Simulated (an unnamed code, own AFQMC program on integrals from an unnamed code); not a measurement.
# BGeH (singlet): quantum Monte Carlo beside coupled cluster, cc-pVDZ

Aim: compute BGeH (singlet) with auxiliary-field quantum Monte Carlo on the same integrals as coupled cluster, and set the energies side by side.

Method: cc-pVDZ, frozen cores; program: unnamed code, Gaussian basis, and an in-house AFQMC program on its integrals; all values are calculated.

Plan: PBE (unrestricted); r2SCAN (unrestricted); PBE0 (unrestricted); B3LYP (unrestricted); wB97M-V (unrestricted); B2PLYP (unrestricted); CCSD(T) on RHF; CCSDT(Q) on RHF; Phaseless AFQMC, CISD trial on RHF; Phaseless AFQMC, first-order trial on RHF; UHF; CCSD(T) on UHF; CCSDT(Q) on UHF; Phaseless AFQMC, first-order trial on UHF.

2 further runs of the same task are left out: 2 that didn't finish.

### 1 The system

The geometry is a PBE0/def2-TZVP stationary point (not a proven minimum) of the parent state, kept for this charge and spin. No spin-orbit coupling is included. The filled d shell of Ge may be among the frozen orbitals whatever the setting's name suggests; the logs give the count.

3 atoms, charge 0, spin multiplicity 1.

Atoms are counted from 1 here; the program's logs count them from 0.

Bond lengths: Ge1–B2 1.940 Å, B2–H3 1.189 Å. Angles: Ge1–B2–H3 180.0°.

### 2 PBE (unrestricted)

The input, in.yaml:

```yaml
crystal:
  periodic: [false, false, false]
  atoms:
    - {symbol: Ge, position_ang: [0.000000, 0.000000, 1.689721]}
    - {symbol: B, position_ang: [0.000000, 0.000000, -0.250601]}
    - {symbol: H, position_ang: [0.000000, 0.000000, -1.439120]}
basis:
  gaussian: {orbitals: cc-pVDZ}
magnetization: {spin_polarized: true, initial_magnetization: 0}
hamiltonian: {xc: {name: PBE}}
output: {orbitals: {seedname: orbitals}}
```

The run is started by

```
dft run in.yaml --threads 1 --pin off --events-out ev --progress --plain --max-ram 1382MiB
```

Output:

```text
Functional definition: PBE
  name "PBE"
  cite "Perdew, Burke & Ernzerhof, Phys. Rev. Lett. 77, 3865 (1996) doi:10.1103/PhysRevLett.77.3865"
  parent pbe
  parameter kappa = 0.804
  parameter beta = 0.06672455060314922
  exchange = pbe_x(kappa = kappa, mu = beta*pi^2/3)
  correlation = pbe_c(beta = beta)
587 factors; their error is unknown
mean field evaluation 1: about -57193.5408 eV, gradient 1.8e1 eV
mean field evaluation 2: about -57185.9242 eV, gradient 3.0e1 eV
mean field evaluation 4: about -57196.0994 eV, gradient 3.7e0 eV
mean field evaluation 8: about -57196.2196 eV, gradient 1.3e0 eV
mean field evaluation 16: about -57196.2202 eV, gradient 1.4e-4 eV
mean field evaluation 32: about -57196.0987 eV, gradient 3.7e0 eV
mean field evaluation 64: about -57194.8227 eV, gradient 5.0e0 eV
mean field evaluation 96: about -57196.2202 eV, gradient 8.1e-4 eV
mean field -57196.90919289 eV, -2101.9476433811 hartree, gradient 1.0e-5 eV, S^2 1.003769; 9 other end points of the search recorded, 0 dependent functions left out
reference -57196.90921814 eV, -2101.9476443093 hartree; 19, 19 occupied and 27, 27 virtual orbitals, 587 factors
Total energy: -57196.90921814 eV, -2101.9476443093 hartree
```

It took 7.5 s on 1 thread of Intel Xeon Platinum 8175M at 2.50GHz (Skylake/Cascade Lake), shared host.

From the report: ⟨S²⟩ of the determinant 1.004 (pure singlet: 0.00). The determinant is far from a pure spin state, so its energy mixes those of several spin states (harmless only where they are near-degenerate, as at dissociation).

### 3 r2SCAN (unrestricted)

in.yaml, as its differences from that of step 2:

```diff
@@ -9,3 +9,2 @@
 magnetization: {spin_polarized: true, initial_magnetization: 0}
-hamiltonian: {xc: {name: PBE}}
-output: {orbitals: {seedname: orbitals}}
+hamiltonian: {xc: {name: r2SCAN}}
```

Same command.

Output, cut to the lines that bear on the results:

```text
Functional definition: r2SCAN
  name "r2SCAN"
  cite "Furness, Kaplan, Ning, Perdew & Sun, J. Phys. Chem. Lett. 11, 8208 (2020) doi:10.1021/acs.jpclett.0c02405"
  cite "Furness, Kaplan, Ning, Perdew & Sun, J. Phys. Chem. Lett. 11, 9248 (2020) doi:10.1021/acs.jpclett.0c03077"
  parent r2scan
[...]
587 factors; their error is unknown
[...]
mean field -57205.90676126 eV, -2102.2782979200 hartree, gradient 7.8e-5 eV, S^2 1.008260; 9 other end points of the search recorded, 0 dependent functions left out
reference -57205.90677024 eV, -2102.2782982500 hartree; 19, 19 occupied and 27, 27 virtual orbitals, 587 factors
Total energy: -57205.90677024 eV, -2102.2782982500 hartree
```

Wall time 16 s (1 thread of Intel Xeon Platinum 8175M at 2.50GHz (Skylake/Cascade Lake), shared host).

From the report: ⟨S²⟩ of the determinant 1.008 (pure singlet: 0.00). The determinant is far from a pure spin state, so its energy mixes those of several spin states (harmless only where they are near-degenerate, as at dissociation).

### 4 PBE0 (unrestricted)

in.yaml, as its differences from that of step 3:

```diff
@@ -9,2 +9,3 @@
 magnetization: {spin_polarized: true, initial_magnetization: 0}
-hamiltonian: {xc: {name: r2SCAN}}
+hamiltonian: {xc: {name: PBE0}}
+output: {orbitals: {seedname: orbitals}}
```

Same command.

Output, cut to the lines that bear on the results:

```text
Functional definition: PBE0
  name "PBE0"
  cite "Adamo & Barone, J. Chem. Phys. 110, 6158 (1999) doi:10.1063/1.478522"
  cite "Perdew, Burke & Ernzerhof, Phys. Rev. Lett. 77, 3865 (1996) doi:10.1103/PhysRevLett.77.3865"
  parent pbe
[...]
506 factors; integrals over basis functions are off by at most 1.0e-3 eV
[...]
mean field -57198.49842981 eV, -2102.0060467606 hartree, gradient 5.6e-5 eV, S^2 1.004790; 5 other end points of the search recorded, 0 dependent functions left out
reference -57198.49844880 eV, -2102.0060474585 hartree; 19, 19 occupied and 27, 27 virtual orbitals, 506 factors
Total energy: -57198.49844880 eV, -2102.0060474585 hartree
```

Run time: 7 s. Hardware: 1 thread of Intel Xeon Platinum 8175M at 2.50GHz (Skylake/Cascade Lake), shared host.

From the report: ⟨S²⟩ of the determinant 1.005 (pure singlet: 0.00). The determinant is far from a pure spin state, so its energy mixes those of several spin states (harmless only where they are near-degenerate, as at dissociation).

### 5 B3LYP (unrestricted)

in.yaml, as its differences from that of step 4:

```diff
@@ -9,3 +9,2 @@
 magnetization: {spin_polarized: true, initial_magnetization: 0}
-hamiltonian: {xc: {name: PBE0}}
-output: {orbitals: {seedname: orbitals}}
+hamiltonian: {xc: {name: B3LYP}}
```

The command is unchanged.

Output, cut to the lines that bear on the results:

```text
Functional definition: B3LYP
  name "B3LYP"
  cite "Stephens, Devlin, Chabalowski & Frisch, J. Phys. Chem. 98, 11623 (1994) doi:10.1021/j100096a001"
  cite "Becke, Phys. Rev. A 38, 3098 (1988) doi:10.1103/PhysRevA.38.3098"
  cite "Lee, Yang & Parr, Phys. Rev. B 37, 785 (1988) doi:10.1103/PhysRevB.37.785"
  cite "Vosko, Wilk & Nusair, Can. J. Phys. 58, 1200 (1980) doi:10.1139/p80-159"
[...]
506 factors; integrals over basis functions are off by at most 1.0e-3 eV
[...]
mean field -57208.10372474 eV, -2102.3590348387 hartree, gradient 2.8e-5 eV, S^2 1.003224; 5 other end points of the search recorded, 0 dependent functions left out
reference -57208.10390156 eV, -2102.3590413366 hartree; 19, 19 occupied and 27, 27 virtual orbitals, 506 factors
Total energy: -57208.10390156 eV, -2102.3590413366 hartree
```

It took 7 s on 1 thread of Intel Xeon Platinum 8175M at 2.50GHz (Skylake/Cascade Lake), shared host.

From the report: ⟨S²⟩ of the determinant 1.003 (pure singlet: 0.00). The determinant is far from a pure spin state, so its energy mixes those of several spin states (harmless only where they are near-degenerate, as at dissociation).

### 6 wB97M-V (unrestricted)

in.yaml, as its differences from that of step 5:

```diff
@@ -9,2 +9,3 @@
 magnetization: {spin_polarized: true, initial_magnetization: 0}
-hamiltonian: {xc: {name: B3LYP}}
+hamiltonian: {xc: {name: wB97M-V}}
+output: {orbitals: {seedname: orbitals}}
```

Launched as before.

Output, cut to the lines that bear on the results:

```text
Functional definition: wB97M-V
  name "wB97M-V"
  cite "Mardirossian & Head-Gordon, J. Chem. Phys. 144, 214110 (2016) doi:10.1063/1.4952647"
  cite "Becke, J. Chem. Phys. 107, 8554 (1997) doi:10.1063/1.475007"
  cite "Vydrov & Van Voorhis, J. Chem. Phys. 133, 244103 (2010) doi:10.1063/1.3521275"
  # Of w^i u^j: cxij and so on, Table III.
[...]
  gx(w, u) = 1 - cx + cx01*u + cx10*w
  gss(w, u) = css00 + css04*u^4 + css10*w + css20*w^2 + css43*w^4*u^3
  gos(w, u) = cos00 + cos10*w + (cos20 + cos21*u)*w^2 + (cos60 + cos61*u)*w^6
[...]
      + integral(e_c_pw_mod_opposite_spin*gos(b97_w_opposite, b97_u_opposite)) + vv10(b, c)
506 factors; integrals over basis functions are off by at most 1.0e-3 eV
148 factors; integrals over basis functions are off by at most 7.9e-6 eV
[...]
mean field -57203.06067179 eV, -2102.1737060611 hartree, gradient 2.3e-5 eV, S^2 1.002308; 5 other end points of the search recorded, 0 dependent functions left out
reference -57203.06070140 eV, -2102.1737071494 hartree; 19, 19 occupied and 27, 27 virtual orbitals, 506 factors
Total energy: -57203.06070140 eV, -2102.1737071494 hartree
```

It took 18 s on 1 thread of Intel Xeon Platinum 8175M at 2.50GHz (Skylake/Cascade Lake), shared host.

From the report: ⟨S²⟩ of the determinant 1.002 (pure singlet: 0.00). The determinant is far from a pure spin state, so its energy mixes those of several spin states (harmless only where they are near-degenerate, as at dissociation).

### 7 B2PLYP (unrestricted)

in.yaml, as its differences from that of step 6:

```diff
@@ -9,3 +9,3 @@
 magnetization: {spin_polarized: true, initial_magnetization: 0}
-hamiltonian: {xc: {name: wB97M-V}}
-output: {orbitals: {seedname: orbitals}}
+hamiltonian: {xc: {name: B2PLYP}}
+correlation: {electrons: outside_noble_gas}
```

Launched as before.

Output, cut to the lines that bear on the results:

```text
Functional definition: B2PLYP
  name "B2PLYP"
  cite "Grimme, J. Chem. Phys. 124, 034108 (2006) doi:10.1063/1.2148954"
  cite "Becke, Phys. Rev. A 38, 3098 (1988) doi:10.1103/PhysRevA.38.3098"
  cite "Lee, Yang & Parr, Phys. Rev. B 37, 785 (1988) doi:10.1103/PhysRevB.37.785"
[...]
506 factors; integrals over basis functions are off by at most 1.0e-3 eV
[...]
mean field -57193.23876801 eV, -2101.8127577548 hartree, gradient 2.5e-6 eV, S^2 1.005456; 6 other end points of the search recorded, 0 dependent functions left out
15 core orbitals not correlated: weight in the atoms' cores, before any rotation towards them, 0.999 or more for the frozen orbitals, at most 0.000 for the correlated occupied ones
reference -57193.23888179 eV, -2101.8127619359 hartree; 4, 4 occupied and 27, 27 virtual orbitals, 506 factors
second order -4.42431000 eV of doubles, -0.00000000 eV of singles
Total energy: -57194.43344549 eV, -2101.8566613422 hartree
```

Run time: 6 s. Hardware: 1 thread of Intel Xeon Platinum 8175M at 2.50GHz (Skylake/Cascade Lake), shared host.

From the report: ⟨S²⟩ of the determinant 1.005 (pure singlet: 0.00). The determinant is far from a pure spin state, so its energy mixes those of several spin states (harmless only where they are near-degenerate, as at dissociation).

### 8 CCSD(T) on RHF

in.yaml, as its differences from that of step 7:

```diff
@@ -8,4 +8,3 @@
   gaussian: {orbitals: cc-pVDZ}
-magnetization: {spin_polarized: true, initial_magnetization: 0}
-hamiltonian: {xc: {name: B2PLYP}}
-correlation: {electrons: outside_noble_gas}
+magnetization: {spin_polarized: false}
+correlation: {method: ccsd_t, electrons: outside_noble_gas, hamiltonian_folder: ham}
```

Launched as before.

Output, cut to the lines that bear on the results:

```text
Functional definition: HF
  name "HF"
  cite "Fock, Z. Phys. 61, 126 (1930) doi:10.1007/BF01340294"
  parent pbe
[...]
506 factors; integrals over basis functions are off by at most 1.0e-3 eV
[...]
mean field -57156.79872382 eV, -2100.4736108309 hartree, gradient 7.2e-6 eV, S^2 0.000000; 3 other end points of the search recorded, 0 dependent functions left out; unrestricted orbitals would lower it
[...]
15 core orbitals not correlated: weight in the atoms' cores, before any rotation towards them, 1.000 or more for the frozen orbitals, at most 0.000 for the correlated occupied ones
reference -57156.79872382 eV, -2100.4736108309 hartree; 4, 4 occupied and 27, 27 virtual orbitals, 506 factors
second order -3.72748831 eV of doubles, -0.00000000 eV of singles
cycle   1  -4.33807450 eV  change   -6.1e-1 eV  update   8.0e-2
[...]
cycle  14  -4.67329113 eV  change    2.3e-6 eV  update   1.3e-6
perturbative correction -0.19126313 eV, -0.0070287905 hartree
Total energy: -57161.66327809 eV, -2100.6523799027 hartree
```

Run time: 1.8 s. Hardware: 1 thread of Intel Xeon Platinum 8175M at 2.50GHz (Skylake/Cascade Lake), shared host.

From the report: correlation -4.8646 eV; T1 0.017; largest double amplitude 0.16.

This run also writes the integrals to the folder ham.

### 9 CCSDT(Q) on RHF

in.yaml, as its differences from that of step 8:

```diff
@@ -9,2 +9,2 @@
 magnetization: {spin_polarized: false}
-correlation: {method: ccsd_t, electrons: outside_noble_gas, hamiltonian_folder: ham}
+correlation: {method: ccsdt_q, electrons: outside_noble_gas}
```

The command is unchanged.

Output, cut to the lines that bear on the results:

```text
Functional definition: HF
  name "HF"
  cite "Fock, Z. Phys. 61, 126 (1930) doi:10.1007/BF01340294"
  parent pbe
[...]
852 factors; integrals over basis functions are off by at most 1.3e-7 eV
[...]
mean field -57156.79875713 eV, -2100.4736120547 hartree, gradient 7.4e-6 eV, S^2 0.000000; 3 other end points of the search recorded, 0 dependent functions left out; unrestricted orbitals would lower it
15 core orbitals not correlated: weight in the atoms' cores, before any rotation towards them, 1.000 or more for the frozen orbitals, at most 0.000 for the correlated occupied ones
reference -57156.79875713 eV, -2100.4736120547 hartree; 4, 4 occupied and 27, 27 virtual orbitals, 852 factors
second order -3.72750675 eV of doubles, -0.00000000 eV of singles
cycle   1  -4.33807656 eV  change   -6.1e-1 eV  update   9.0e-2
[...]
cycle  24  -4.96531567 eV  change   -5.4e-7 eV  update   2.6e-7
perturbative correction -0.06428049 eV, -0.0023622644 hartree
WARN: these amplitudes may be one of several solutions (largest doubles amplitude 0.66, level shift 0.00 eV)
Total energy: -57161.82835329 eV, -2100.6584463044 hartree
```

Wall time 4.5 s (1 thread of Intel Xeon Platinum 8175M at 2.50GHz (Skylake/Cascade Lake), shared host).

From the report: correlation -5.0296 eV; T1 0.016; largest double amplitude 0.66. The report flags that the cluster equations may have other roots.

### 10 Phaseless AFQMC, CISD trial on RHF

It reads the integrals that the CCSD(T) run on this determinant wrote.

The run is started by

```
afqmc ham --method phaseless --trial cisd --walkers 110 --populations 1 --least-time 40 --time-step 0.005 --steps-per-block 50 --equilibration-blocks 28 --max-blocks 300 --target-error 0.00034 --factor-cut 1e-05 --seed 6767 --release-times 0.24,0.5,1,1.5 --release-step 0.02 --release-every 4 --taylor-order 6
```

Output:

```text
orbitals 31  electrons 4 4  factors 236 of 506
reference energy -2100.47361083 Eh
CCSD correlation -0.17174009 Eh in 13 cycles, weight of the determinant in the CISD state 0.8531
energy of the start -2100.645351 Eh
 block  time / (1/Eh)  mean weight  energy / Eh
     1     0.250  1.0002  -2100.643226
     2     0.500  0.9992  -2100.643273
     3     0.750  0.9988  -2100.644315
     4     1.000  0.9993  -2100.644946
     5     1.250  0.9993  -2100.646332
     6     1.500  1.0005  -2100.651404
     7     1.750  0.9990  -2100.649982
     8     2.000  0.9994  -2100.649430
     9     2.250  0.9997  -2100.651053
    10     2.500  1.0003  -2100.649608
    17     4.250  0.9998  -2100.653302
    25     6.250  1.0007  -2100.653737
    33     8.250  1.0006  -2100.650316
    41    10.250  1.0011  -2100.653205
    49    12.250  0.9999  -2100.651542
    57    14.250  0.9998  -2100.649268
    65    16.250  1.0003  -2100.648003
    73    18.250  0.9994  -2100.662202
    81    20.250  1.0007  -2100.652404
    89    22.250  1.0001  -2100.658366
    97    24.250  0.9984  -2100.652946
   105    26.250  0.9989  -2100.654723
   113    28.250  1.0013  -2100.658788
   121    30.250  1.0008  -2100.654093
   129    32.250  1.0002  -2100.652620
   137    34.250  1.0009  -2100.657660
   145    36.250  0.9997  -2100.653931
   153    38.250  1.0011  -2100.647191
   161    40.250  0.9994  -2100.652119
   169    42.250  1.0001  -2100.652395
   177    44.250  1.0002  -2100.661534
   185    46.250  0.9999  -2100.655559
   193    48.250  1.0019  -2100.657811
   201    50.250  1.0005  -2100.657028
   209    52.250  0.9998  -2100.651671
   217    54.250  0.9992  -2100.650736
   225    56.250  1.0014  -2100.652877
   233    58.250  0.9992  -2100.658524
   241    60.250  1.0000  -2100.663462
   249    62.250  1.0022  -2100.659712
   257    64.250  1.0007  -2100.655139
   265    66.250  1.0005  -2100.654000
   273    68.250  0.9998  -2100.650478
   281    70.250  0.9999  -2100.650987
   289    72.250  1.0014  -2100.652435
   297    74.250  0.9993  -2100.654220
   305    76.250  0.9993  -2100.653548
   313    78.250  0.9993  -2100.653952
   321    80.250  1.0001  -2100.661412
blocks merged  error / Eh  count
     1  0.000222  300
     2  0.000285  150
     4  0.000364  75
     8  0.000458  37
    16  0.000462  18
    32  0.000529  9
released: time / (1/Eh)  energy / Eh  error  mean overlap
  0.24  -2100.655058  0.000396  0.9961
  0.50  -2100.655467  0.000375  0.9931
  1.00  -2100.656481  0.000449  0.9791
  1.50  -2100.656429  0.000551  0.9735
energy -2100.654698 +/- 0.000462 Eh
```

Hardware: 1 thread of Intel Xeon Platinum 8175M at 2.50GHz (Skylake/Cascade Lake), shared host.

Energy -57161.7264 ± 0.0126 eV. Caveats: constraint bias not in the error.

### 11 Phaseless AFQMC, first-order trial on RHF (settings varied)

It reads the integrals that the CCSD(T) run on this determinant wrote.

The run is started by

```
afqmc ham --method phaseless --trial mp1 --walkers 40 --populations 1 --least-time 40 --time-step 0.04 --steps-per-block 5 --equilibration-blocks 50 --max-blocks 12 --target-error 0.00068 --factor-cut 1e-05 --seed 2199 --release-times 0.2,0.4 --release-step 0.02 --release-every 5 --taylor-order 6
```

Output:

```text
orbitals 31  electrons 4 4  factors 236 of 506
reference energy -2100.47361083 Eh
CCSD correlation -0.17174009 Eh in 13 cycles, weight of the determinant in the CISD state 0.8531
energy of the start -2100.610593 Eh
 block  time / (1/Eh)  mean weight  energy / Eh
     1     0.200  1.0091  -2100.616708
     2     0.400  0.9988  -2100.620907
     3     0.600  1.0002  -2100.626615
     4     0.800  1.0017  -2100.629790
     5     1.000  0.9967  -2100.632708
     6     1.200  0.9908  -2100.635524
     7     1.400  1.0164  -2100.637658
     8     1.600  1.0018  -2100.638394
     9     1.800  0.9988  -2100.640156
    10     2.000  1.0205  -2100.640808
    11     2.200  1.0019  -2100.642053
    12     2.400  0.9993  -2100.643726
    13     2.600  0.9917  -2100.646316
    14     2.800  0.9976  -2100.651204
    15     3.000  1.0196  -2100.654606
    16     3.200  1.0096  -2100.658246
    17     3.400  1.0006  -2100.662951
    18     3.600  1.0046  -2100.665023
    19     3.800  0.9961  -2100.660701
    20     4.000  0.9958  -2100.656164
    21     4.200  0.9903  -2100.658544
    22     4.400  1.0039  -2100.654752
    23     4.600  0.9929  -2100.646860
    24     4.800  0.9745  -2100.649035
    25     5.000  1.0142  -2100.645865
    26     5.200  0.9820  -2100.644467
    27     5.400  1.0058  -2100.649957
    28     5.600  1.0025  -2100.646270
    29     5.800  1.0016  -2100.648552
    30     6.000  0.9916  -2100.651120
    31     6.200  0.9953  -2100.657027
    32     6.400  0.9941  -2100.656288
    33     6.600  0.9915  -2100.658414
    34     6.800  1.0085  -2100.655587
    35     7.000  0.9931  -2100.657777
    36     7.200  1.0014  -2100.651395
    37     7.400  1.0060  -2100.653206
    38     7.600  1.0049  -2100.653557
    39     7.800  0.9861  -2100.654327
    40     8.000  0.9881  -2100.651575
    41     8.200  1.0030  -2100.648684
    42     8.400  0.9944  -2100.649551
    43     8.600  0.9974  -2100.647365
    44     8.800  0.9932  -2100.653002
    45     9.000  0.9866  -2100.653458
    46     9.200  1.0135  -2100.657306
    47     9.400  0.9854  -2100.659125
    48     9.600  0.9988  -2100.654340
    49     9.800  0.9991  -2100.657684
    50    10.000  1.0202  -2100.658777
    51    10.200  1.0070  -2100.659001
    52    10.400  1.0157  -2100.653778
    53    10.600  1.0137  -2100.655195
    54    10.800  0.9864  -2100.663422
    55    11.000  0.9942  -2100.666227
    56    11.200  1.0071  -2100.653455
    57    11.400  1.0032  -2100.652303
    58    11.600  1.0107  -2100.648009
    59    11.800  1.0086  -2100.653418
    60    12.000  0.9853  -2100.646808
    61    12.200  0.9985  -2100.643703
    62    12.400  1.0076  -2100.647158
no energy: too few blocks
```

No energy. The run doesn't count as converged.

### 12 UHF

in.yaml, as its differences from that of step 9:

```diff
@@ -8,3 +8,4 @@
   gaussian: {orbitals: cc-pVDZ}
-magnetization: {spin_polarized: false}
-correlation: {method: ccsdt_q, electrons: outside_noble_gas}
+magnetization: {spin_polarized: true, initial_magnetization: 0}
+hamiltonian: {xc: hf}
+output: {orbitals: {seedname: orbitals}}
```

The run is started by

```
dft run in.yaml --threads 1 --pin off --events-out ev --progress --plain --max-ram 1382MiB
```

Output:

```text
Functional definition: HF
  name "HF"
  cite "Fock, Z. Phys. 61, 126 (1930) doi:10.1007/BF01340294"
  parent pbe
  exchange = exact_x
  correlation = 0
506 factors; integrals over basis functions are off by at most 1.0e-3 eV
mean field evaluation 1: about -57156.2349 eV, gradient 6.4e0 eV
mean field evaluation 2: about -57156.2477 eV, gradient 6.4e0 eV
mean field evaluation 4: about -57156.7941 eV, gradient 5.8e-1 eV
mean field evaluation 8: about -57156.7987 eV, gradient 1.5e-3 eV
mean field evaluation 16: about -57156.8534 eV, gradient 4.9e-1 eV
mean field evaluation 32: about -57156.8764 eV, gradient 1.4e-1 eV
mean field evaluation 64: about -57156.8781 eV, gradient 2.8e-4 eV
mean field evaluation 96: about -57149.5348 eV, gradient 9.5e0 eV
mean field evaluation 128: about -57156.7987 eV, gradient 1.9e-3 eV
mean field -57157.67414602 eV, -2100.5057820031 hartree, gradient 8.8e-6 eV, S^2 1.010723; 6 other end points of the search recorded, 0 dependent functions left out
reference -57157.67414602 eV, -2100.5057820031 hartree; 19, 19 occupied and 27, 27 virtual orbitals, 506 factors
Total energy: -57157.67414602 eV, -2100.5057820031 hartree
```

Wall time 2.7 s (1 thread of Intel Xeon Platinum 8175M at 2.50GHz (Skylake/Cascade Lake), shared host).

From the report: ⟨S²⟩ of the determinant 1.011 (pure singlet: 0.00). The determinant is far from a pure spin state, so its energy mixes those of several spin states (harmless only where they are near-degenerate, as at dissociation).

(Continued in part 2 of 2.)
